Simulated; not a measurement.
**FH₆NSi₂: single points with varied inputs**

Aim: run FH₆NSi₂ under a spread of inputs, and see what each costs and gives.

Method: the settings change from run to run; program: unnamed code, Gaussian basis.

## 1. The geometry

The structure was relaxed beforehand with PBE0-D4 in a triple-zeta def2 set.

10 atoms, charge 0, spin multiplicity 1.

Atoms are counted from 1 here; the program's logs count them from 0.

Bond lengths: F1–Si2 1.602 Å, Si2–N3 1.706 Å, Si2–H5 1.480 Å, Si2–H6 1.478 Å, N3–Si4 1.733 Å, N3–H7 1.011 Å, Si4–H8 1.487 Å, Si4–H9 1.483 Å, Si4–H10 1.487 Å. Angles: F1–Si2–N3 112.6°, F1–Si2–H5 106.0°, F1–Si2–H6 106.5°, N3–Si2–H5 109.3°, N3–Si2–H6 108.8°, H5–Si2–H6 113.7°, Si2–N3–Si4 128.1°, Si2–N3–H7 115.6°, Si4–N3–H7 115.9°, N3–Si4–H8 112.0°, N3–Si4–H9 106.7°, N3–Si4–H10 110.9°, H8–Si4–H9 109.6°, H8–Si4–H10 107.7°, H9–Si4–H10 109.9°.

## 2. SVWN5/aug-cc-pVTZ

This run has unrestricted orbitals, a grid of angular degree 23, high accuracy, the search for lower states set to light.

Contents of in.yaml:

```yaml
crystal:
  periodic: [false, false, false]
  atoms:
    - {symbol: F, position_ang: [-2.181006, 0.400076, -1.256829]}
    - {symbol: Si, position_ang: [-0.764481, 1.023690, -0.845247]}
    - {symbol: N, position_ang: [0.397604, -0.171314, -0.482199]}
    - {symbol: Si, position_ang: [0.699046, -0.942831, 1.040382]}
    - {symbol: H, position_ang: [-0.309533, 1.809096, -2.014692]}
    - {symbol: H, position_ang: [-1.001717, 1.841057, 0.363373]}
    - {symbol: H, position_ang: [0.903348, -0.543691, -1.274570]}
    - {symbol: H, position_ang: [0.339214, -2.385618, 1.014387]}
    - {symbol: H, position_ang: [-0.134652, -0.240692, 2.046620]}
    - {symbol: H, position_ang: [2.135278, -0.840773, 1.411674]}
basis:
  gaussian: {orbitals: aug-cc-pVTZ, final_grid: {core_spheres: 8, valence_spheres: 7, degree: 23}}
magnetization: {spin_polarized: true, initial_magnetization: 0}
hamiltonian: {xc: {name: SVWN5}}
accuracy: high
scf: {lower_state_search: light}
output: {forces: true}
```

Started as:

```sh
$ dft run in.yaml --threads 2 --pin off --events-out ev --progress --plain --max-ram 20480MiB --backend cuda --devices 0, --max-vram 18GiB
```

What it wrote, shortened:

```text
Functional definition: SVWN5
  name "SVWN5"
  cite "Dirac, Proc. Camb. Phil. Soc. 26, 376 (1930) doi:10.1017/S0305004100016108"
  cite "Slater, Phys. Rev. 81, 385 (1951) doi:10.1103/PhysRev.81.385"
  cite "Vosko, Wilk & Nusair, Can. J. Phys. 58, 1200 (1980) doi:10.1139/p80-159"
[...]
5104 factors; integrals over basis functions are off by at most 3.6e-9 eV
[...]
mean field -19971.70678336 eV, -733.9466869793 hartree, gradient 1.1e-8 eV, S^2 0.000000; 0 other end points of the search recorded, 0 dependent functions left out
[...]
reference -19971.70679402 eV, -733.9466873711 hartree; 25, 25 occupied and 305, 305 virtual orbitals, 5104 factors
Total energy: -19971.70679402 eV, -733.9466873711 hartree
Atom 0 at    -2.181006     0.400076    -1.256829 Å, force    -0.317590    -0.147398    -0.089992 eV/Å
Atom 1 at    -0.764481     1.023690    -0.845247 Å, force     0.270437    -0.032691     0.100446 eV/Å
Atom 2 at     0.397604    -0.171314    -0.482199 Å, force    -0.197351     0.145198     0.251869 eV/Å
Atom 3 at     0.699046    -0.942831     1.040382 Å, force    -0.025504     0.051369    -0.104386 eV/Å
Atom 4 at    -0.309533     1.809096    -2.014692 Å, force     0.066242     0.095388    -0.183058 eV/Å
Atom 5 at    -1.001717     1.841057     0.363373 Å, force    -0.037689     0.096227     0.216747 eV/Å
Atom 6 at     0.903348    -0.543691    -1.274570 Å, force     0.233404    -0.155953    -0.363707 eV/Å
Atom 7 at     0.339214    -2.385618     1.014387 Å, force    -0.057875    -0.196024    -0.001618 eV/Å
Atom 8 at    -0.134652    -0.240692     2.046620 Å, force    -0.129372     0.122406     0.123890 eV/Å
Atom 9 at     2.135278    -0.840773     1.411674 Å, force     0.195299     0.021478     0.049810 eV/Å
Dipole moment:     0.356573    -0.025088    -0.030006 e Å
```

It took 9.6 s on 1 × H100 (card shared with other runs) with 2 threads of AMD EPYC 7R13, shared host; peak host memory 1.3 GiB.

Largest force 0.459 eV/Å, dipole 1.72 D, ⟨S²⟩ 0.000.

## 3. B3LYP5/aug-cc-pVTZ

This run has a point charge of 2.00 e beside it.

in.yaml: that of step 2 with these lines changed.

```diff
@@ -14,7 +14,4 @@
 basis:
-  gaussian: {orbitals: aug-cc-pVTZ, final_grid: {core_spheres: 8, valence_spheres: 7, degree: 23}}
-magnetization: {spin_polarized: true, initial_magnetization: 0}
-hamiltonian: {xc: {name: SVWN5}}
-accuracy: high
-scf: {lower_state_search: light}
+  gaussian: {orbitals: aug-cc-pVTZ, point_charges: [{charge: 2.00, position_ang: [7.045, -0.117, -0.766]}]}
+hamiltonian: {xc: {name: B3LYP5}}
 output: {forces: true}
```

Launched as before.

What it wrote, shortened:

```text
Functional definition: B3LYP5
  name "B3LYP5"
  cite "Stephens, Devlin, Chabalowski & Frisch, J. Phys. Chem. 98, 11623 (1994) doi:10.1021/j100096a001"
  cite "Becke, Phys. Rev. A 38, 3098 (1988) doi:10.1103/PhysRevA.38.3098"
  cite "Lee, Yang & Parr, Phys. Rev. B 37, 785 (1988) doi:10.1103/PhysRevB.37.785"
  cite "Vosko, Wilk & Nusair, Can. J. Phys. 58, 1200 (1980) doi:10.1139/p80-159"
[...]
1487 factors; their error is unknown
[...]
mean field -20061.45396730 eV, -737.2448351563 hartree, gradient 6.4e-5 eV, S^2 0.000000; 0 other end points of the search recorded, 0 dependent functions left out
[...]
reference -20061.45431044 eV, -737.2448477667 hartree; 25, 25 occupied and 305, 305 virtual orbitals, 1487 factors
Total energy: -20061.45431044 eV, -737.2448477667 hartree
Atom 0 at    -2.181006     0.400076    -1.256829 Å, force    -0.163457    -0.187151    -0.070748 eV/Å
Atom 1 at    -0.764481     1.023690    -0.845247 Å, force    -0.498465     0.785472    -0.102579 eV/Å
Atom 2 at     0.397604    -0.171314    -0.482199 Å, force     0.731920    -0.265962    -0.065703 eV/Å
Atom 3 at     0.699046    -0.942831     1.040382 Å, force    -0.662658    -0.236852     0.289939 eV/Å
Atom 4 at    -0.309533     1.809096    -2.014692 Å, force     0.073132    -0.040160     0.033573 eV/Å
Atom 5 at    -1.001717     1.841057     0.363373 Å, force     0.086111    -0.044288    -0.041226 eV/Å
Atom 6 at     0.903348    -0.543691    -1.274570 Å, force    -0.168942    -0.062961    -0.054621 eV/Å
Atom 7 at     0.339214    -2.385618     1.014387 Å, force     0.166852     0.054099     0.002117 eV/Å
Atom 8 at    -0.134652    -0.240692     2.046620 Å, force     0.180280    -0.028821    -0.016410 eV/Å
Atom 9 at     2.135278    -0.840773     1.411674 Å, force     0.289629     0.024565    -0.016824 eV/Å
Dipole moment:     0.002343     0.002254    -0.005787 e Å
```

Run time: 2.7 s. Hardware: 1 × H100 (card shared with other runs) with 2 threads of AMD EPYC 7R13, shared host; peak host memory 0.9 GiB.

Largest force 0.936 eV/Å, dipole 0.03 D.

## 4. B3LYP5/ANO-RCC-VTZP

Set apart from the defaults: unrestricted orbitals, a grid of angular degree 11, relativity set to scalar.

in.yaml: that of step 3 with these lines changed.

```diff
@@ -14,4 +14,5 @@
 basis:
-  gaussian: {orbitals: aug-cc-pVTZ, point_charges: [{charge: 2.00, position_ang: [7.045, -0.117, -0.766]}]}
-hamiltonian: {xc: {name: B3LYP5}}
+  gaussian: {orbitals: ANO-RCC-VTZP, final_grid: {core_spheres: 5, valence_spheres: 4, degree: 11}}
+magnetization: {spin_polarized: true, initial_magnetization: 0}
+hamiltonian: {xc: {name: B3LYP5}, pseudopotentials: {relativity: scalar}}
 output: {forces: true}
```

Started as:

```sh
$ dft run in.yaml --threads 2 --pin off --events-out ev --progress --plain --max-ram 20480MiB --backend cpu
```

What it wrote, shortened:

```text
Functional definition: B3LYP5
  name "B3LYP5"
  cite "Stephens, Devlin, Chabalowski & Frisch, J. Phys. Chem. 98, 11623 (1994) doi:10.1021/j100096a001"
  cite "Becke, Phys. Rev. A 38, 3098 (1988) doi:10.1103/PhysRevA.38.3098"
  cite "Lee, Yang & Parr, Phys. Rev. B 37, 785 (1988) doi:10.1103/PhysRevB.37.785"
  cite "Vosko, Wilk & Nusair, Can. J. Phys. 58, 1200 (1980) doi:10.1139/p80-159"
[...]
1520 factors; their error is unknown
[...]
mean field -20098.23853012 eV, -738.5966429064 hartree, gradient 6.7e-6 eV, S^2 0.000000; 0 other end points of the search recorded, 0 dependent functions left out
[...]
reference -20098.23888667 eV, -738.5966560095 hartree; 25, 25 occupied and 187, 187 virtual orbitals, 1520 factors
Total energy: -20098.23888667 eV, -738.5966560095 hartree
Relativity: scalar
Atom 0 at    -2.181006     0.400076    -1.256829 Å, force    -0.408383    -0.214047    -0.085634 eV/Å
Atom 1 at    -0.764481     1.023690    -0.845247 Å, force     0.302944     0.545132     0.002257 eV/Å
Atom 2 at     0.397604    -0.171314    -0.482199 Å, force    -0.028592     0.053767    -0.093567 eV/Å
Atom 3 at     0.699046    -0.942831     1.040382 Å, force     0.121368    -0.232383     0.324504 eV/Å
Atom 4 at    -0.309533     1.809096    -2.014692 Å, force    -0.025100    -0.044613     0.066952 eV/Å
Atom 5 at    -1.001717     1.841057     0.363373 Å, force    -0.023198    -0.044487    -0.099887 eV/Å
Atom 6 at     0.903348    -0.543691    -1.274570 Å, force     0.062165    -0.078064    -0.039031 eV/Å
Atom 7 at     0.339214    -2.385618     1.014387 Å, force     0.017720     0.066784    -0.005038 eV/Å
Atom 8 at    -0.134652    -0.240692     2.046620 Å, force     0.042012    -0.046621    -0.049212 eV/Å
Atom 9 at     2.135278    -0.840773     1.411674 Å, force    -0.060935    -0.005467    -0.021344 eV/Å
Dipole moment:     0.360110    -0.018307    -0.035717 e Å
```

Wall time 12 s (2 threads of AMD EPYC 7R13, shared host); peak memory 0.88 GiB.

Largest force 0.624 eV/Å, dipole 1.74 D, ⟨S²⟩ 0.000.

## 5. LC-wPBE/cc-pVTZ-DK

Options: density fitting with def2-universal-jkfit.

in.yaml: that of step 4 with these lines changed.

```diff
@@ -14,5 +14,4 @@
 basis:
-  gaussian: {orbitals: ANO-RCC-VTZP, final_grid: {core_spheres: 5, valence_spheres: 4, degree: 11}}
-magnetization: {spin_polarized: true, initial_magnetization: 0}
-hamiltonian: {xc: {name: B3LYP5}, pseudopotentials: {relativity: scalar}}
+  gaussian: {orbitals: cc-pVTZ-DK, fitting: {mean_field: def2-universal-jkfit}}
+hamiltonian: {xc: {name: LC-wPBE}}
 output: {forces: true}
```

Launched as before.

What it wrote, shortened:

```text
Functional definition: LC-wPBE
  name "LC-wPBE"
  cite "Vydrov & Scuseria, J. Chem. Phys. 125, 234109 (2006) doi:10.1063/1.2409292"
  cite "Heyd & Scuseria, J. Chem. Phys. 120, 7274 (2004) doi:10.1063/1.1668634"
  cite "Ernzerhof & Perdew, J. Chem. Phys. 109, 3313 (1998) doi:10.1063/1.476928"
  cite "Perdew, Burke & Ernzerhof, Phys. Rev. Lett. 77, 3865 (1996) doi:10.1103/PhysRevLett.77.3865"
  parent pbe
[...]
518 factors; integrals over basis functions are off by at most 1.1e0 eV
518 factors; integrals over basis functions are off by at most 1.2e-4 eV
[...]
mean field -20094.24210976 eV, -738.4497771673 hartree, gradient 5.8e-5 eV, S^2 0.000000; 0 other end points of the search recorded, 0 dependent functions left out
[...]
reference -20094.24210977 eV, -738.4497771676 hartree; 25, 25 occupied and 187, 187 virtual orbitals, 518 factors
[...]
Relativity: scalar
Atom 0 at    -2.181006     0.400076    -1.256829 Å, force    -0.337198    -0.158603    -0.100580 eV/Å
Atom 1 at    -0.764481     1.023690    -0.845247 Å, force     0.313991     0.230186     0.095300 eV/Å
Atom 2 at     0.397604    -0.171314    -0.482199 Å, force     0.077413    -0.082834    -0.117071 eV/Å
Atom 3 at     0.699046    -0.942831     1.040382 Å, force     0.011164    -0.028302     0.085958 eV/Å
Atom 4 at    -0.309533     1.809096    -2.014692 Å, force    -0.012217    -0.009925     0.026754 eV/Å
Atom 5 at    -1.001717     1.841057     0.363373 Å, force    -0.001458    -0.003394    -0.026355 eV/Å
Atom 6 at     0.903348    -0.543691    -1.274570 Å, force    -0.043893     0.036202     0.062395 eV/Å
Atom 7 at     0.339214    -2.385618     1.014387 Å, force     0.008369     0.042416    -0.002147 eV/Å
Atom 8 at    -0.134652    -0.240692     2.046620 Å, force     0.024396    -0.023912    -0.014031 eV/Å
Atom 9 at     2.135278    -0.840773     1.411674 Å, force    -0.040567    -0.001835    -0.010222 eV/Å
Dipole moment:     0.347880    -0.028019    -0.048639 e Å
```

Wall time 4 s (2 threads of AMD EPYC 7R13, shared host).

Largest force 0.401 eV/Å, dipole 1.69 D.

(Continued in part 2 of 2.)
